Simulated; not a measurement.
# H6OSi2Zn: Born-Oppenheimer dynamics

What does H6OSi2Zn do in its first 10 fs at constant energy, with the temperature set to 300 K?

Method: PBE/6-31G* with D4 dispersion; program: unnamed code, Gaussian basis.

## Step 1: Structure used throughout

The structure was relaxed beforehand with PBE0-D4 in a triple-zeta def2 set.

10 atoms, charge 0, spin multiplicity 1.

Atoms are counted from 1 here; the program's logs count them from 0.

Bond lengths: O1–Si2 1.657 Å, O1–H5 0.957 Å, Si2–Si3 2.345 Å, Si2–H6 1.485 Å, Si2–H7 1.494 Å, Si3–Zn4 2.376 Å, Si3–H8 1.494 Å, Si3–H9 1.496 Å, Zn4–H10 1.557 Å. Angles: Si2–O1–H5 117.6°, O1–Si2–Si3 112.9°, O1–Si2–H6 104.8°, O1–Si2–H7 110.7°, Si3–Si2–H6 111.6°, Si3–Si2–H7 108.2°, H6–Si2–H7 108.5°, Si2–Si3–Zn4 114.1°, Si2–Si3–H8 108.7°, Si2–Si3–H9 106.5°, Zn4–Si3–H8 110.5°, Zn4–Si3–H9 110.0°, H8–Si3–H9 106.7°, Si3–Zn4–H10 178.9°.

## Step 2: The run

The input, in.yaml:

```yaml
crystal:
  periodic: [false, false, false]
  atoms:
    - {symbol: O, position_ang: [-1.794630, 1.312657, 0.338425]}
    - {symbol: Si, position_ang: [-0.353084, 1.306082, -0.478441]}
    - {symbol: Si, position_ang: [0.569406, -0.840008, -0.685951]}
    - {symbol: Zn, position_ang: [0.838412, -1.983601, 1.379695]}
    - {symbol: H, position_ang: [-1.777497, 1.093595, 1.270342]}
    - {symbol: H, position_ang: [-0.664341, 1.898750, -1.803760]}
    - {symbol: H, position_ang: [0.647293, 2.179113, 0.207363]}
    - {symbol: H, position_ang: [-0.280970, -1.639208, -1.618787]}
    - {symbol: H, position_ang: [1.897283, -0.668977, -1.352930]}
    - {symbol: H, position_ang: [1.001229, -2.709503, 2.747045]}
basis:
  gaussian: {orbitals: "6-31G*"}
magnetization: {spin_polarized: true, initial_magnetization: 0}
hamiltonian: {xc: {name: PBE}, dispersion: d4}
md: {timestep: 0.5 fs, n_steps: 20, ensemble: nve, temperature: 300, initial_velocities: maxwell_boltzmann, seed: 459}
```

Command:

```bash
$ dft run in.yaml --threads 4 --pin off --events-out ev --progress --plain --max-ram 10444MiB
```

The program printed, shortened:

```text
Functional definition: PBE
  name "PBE"
  cite "Perdew, Burke & Ernzerhof, Phys. Rev. Lett. 77, 3865 (1996) doi:10.1103/PhysRevLett.77.3865"
  parent pbe
[...]
1201 factors; their error is unknown
[...]
mean field -66291.83842797 eV, -2436.1801280059 hartree, gradient 4.6e-5 eV, S^2 0.000000; 0 other end points of the search recorded, 0 dependent functions left out
[...]
reference -66291.83848051 eV, -2436.1801299368 hartree; 36, 36 occupied and 65, 65 virtual orbitals, 1201 factors
md step     0: t =     0.00 fs  T =   300.0 K  F+E_penalty+E_count = -66292.06152394 eV  E_kin = 0.310224 eV  conserved = -66291.75129995 eV  (29 SCF iters)
[...]
md step     5: t =     2.50 fs  T =   236.1 K  F+E_penalty+E_count = -66291.99495376 eV  E_kin = 0.244109 eV  conserved = -66291.75084489 eV  (28 SCF iters, 3 dispersion substeps)
[...]
md step    10: t =     5.00 fs  T =   191.6 K  F+E_penalty+E_count = -66291.94922343 eV  E_kin = 0.198139 eV  conserved = -66291.75108416 eV  (27 SCF iters, 3 dispersion substeps)
[...]
md step    15: t =     7.50 fs  T =   147.5 K  F+E_penalty+E_count = -66291.90335035 eV  E_kin = 0.152577 eV  conserved = -66291.75077286 eV  (25 SCF iters, 3 dispersion substeps)
[...]
md step    19: t =     9.50 fs  T =   131.0 K  F+E_penalty+E_count = -66291.88664389 eV  E_kin = 0.135456 eV  conserved = -66291.75118786 eV  (28 SCF iters, 3 dispersion substeps)
[...]
md step    20: t =    10.00 fs  T =   125.6 K  F+E_penalty+E_count = -66291.88105233 eV  E_kin = 0.129859 eV  conserved = -66291.75119307 eV  (32 SCF iters, 3 dispersion substeps)
Total energy: -66291.88110530 eV, -2436.1816963688 hartree
Atom 0 at    -1.824598     1.319073     0.359864 Å, force    -0.127699     0.154766    -0.976064 eV/Å
Atom 1 at    -0.347815     1.345895    -0.498347 Å, force     0.046583    -0.039340     1.573665 eV/Å
Atom 2 at     0.558635    -0.870506    -0.703654 Å, force     0.176819     0.172608     0.221549 eV/Å
Atom 3 at     0.850894    -1.993110     1.392117 Å, force    -0.338194     0.293003    -0.795671 eV/Å
Atom 4 at    -1.935468     1.127411     1.306141 Å, force     0.503140    -0.018542    -0.077583 eV/Å
Atom 5 at    -0.549260     1.970866    -1.848497 Å, force    -0.253469    -0.025707     0.082702 eV/Å
Atom 6 at     0.581879     2.305665     0.321462 Å, force    -0.184470    -0.607531    -0.588146 eV/Å
Atom 7 at    -0.184584    -1.628504    -1.800435 Å, force    -0.032209     0.082702     0.374066 eV/Å
Atom 8 at     1.897117    -0.639298    -1.366985 Å, force     0.105909     0.010047     0.066513 eV/Å
Atom 9 at     0.832658    -2.727008     2.739499 Å, force     0.103590    -0.022006     0.118970 eV/Å
Dipole moment:     0.130752    -0.137000     0.279786 e Å
```

Wall time 45 s (4 threads of Arm Neoverse V1, shared host).

## Step 3: The trajectory

Step by step, with energies from the first frame:

```csv
time (fs),T (K),potential (meV),conserved (meV),Si2–H7 (Å)
0.0,300,0.0,0.00,1.494
0.5,297,2.5,-0.11,1.484
1.0,289,11.4,-0.10,1.475
1.5,274,26.7,0.03,1.468
2.0,256,46.2,0.24,1.463
2.5,236,66.6,0.46,1.460
3.0,219,84.6,0.60,1.459
3.5,206,97.9,0.64,1.461
4.0,198,106.0,0.56,1.465
4.5,194,109.9,0.40,1.471
5.0,192,112.3,0.22,1.480
5.5,188,116.0,0.08,1.489
6.0,181,123.0,0.05,1.500
6.5,171,133.8,0.17,1.511
7.0,159,146.6,0.36,1.522
7.5,148,158.2,0.53,1.532
8.0,140,166.2,0.55,1.542
8.5,136,170.2,0.43,1.551
9.0,134,172.1,0.24,1.558
9.5,131,174.9,0.11,1.564
10.0,126,180.5,0.11,1.568
```

Positions (Å) and forces (eV/Å) at 10.0 fs:

```xyz
10

O    -1.825    1.319    0.360   -0.128    0.155   -0.976
Si   -0.348    1.346   -0.498    0.047   -0.039    1.574
Si    0.559   -0.871   -0.704    0.177    0.173    0.222
Zn    0.851   -1.993    1.392   -0.338    0.293   -0.796
H    -1.935    1.127    1.306    0.503   -0.019   -0.078
H    -0.549    1.971   -1.848   -0.253   -0.026    0.083
H     0.582    2.306    0.321   -0.184   -0.608   -0.588
H    -0.185   -1.629   -1.800   -0.032    0.083    0.374
H     1.897   -0.639   -1.367    0.106    0.010    0.067
H     0.833   -2.727    2.739    0.104   -0.022    0.119
```

## Step 4: What came out

```
                              quantity                          value
                                length             20 steps of 0.5 fs
     temperature, first and last frame                     300, 126 K
              temperature, second half  mean 155 K, from 126 to 192 K
                swing of the potential                        180 meV
largest change of the conserved energy                       0.64 meV
                       range of Si2–H7               1.459 to 1.568 Å
```

In words: From 300 K at the start the temperature swings between 126 and 300 K: with 10 atoms it has no steady value yet; starting near a minimum, about half of the kinetic energy flows into the potential. The conserved energy moves by 0.64 meV, 0.4 % of the potential's swing, so the step is short enough for this stretch. Si2–H7 swings most, by 0.11 Å; no bond breaks. A run of 10 fs gives no averages.
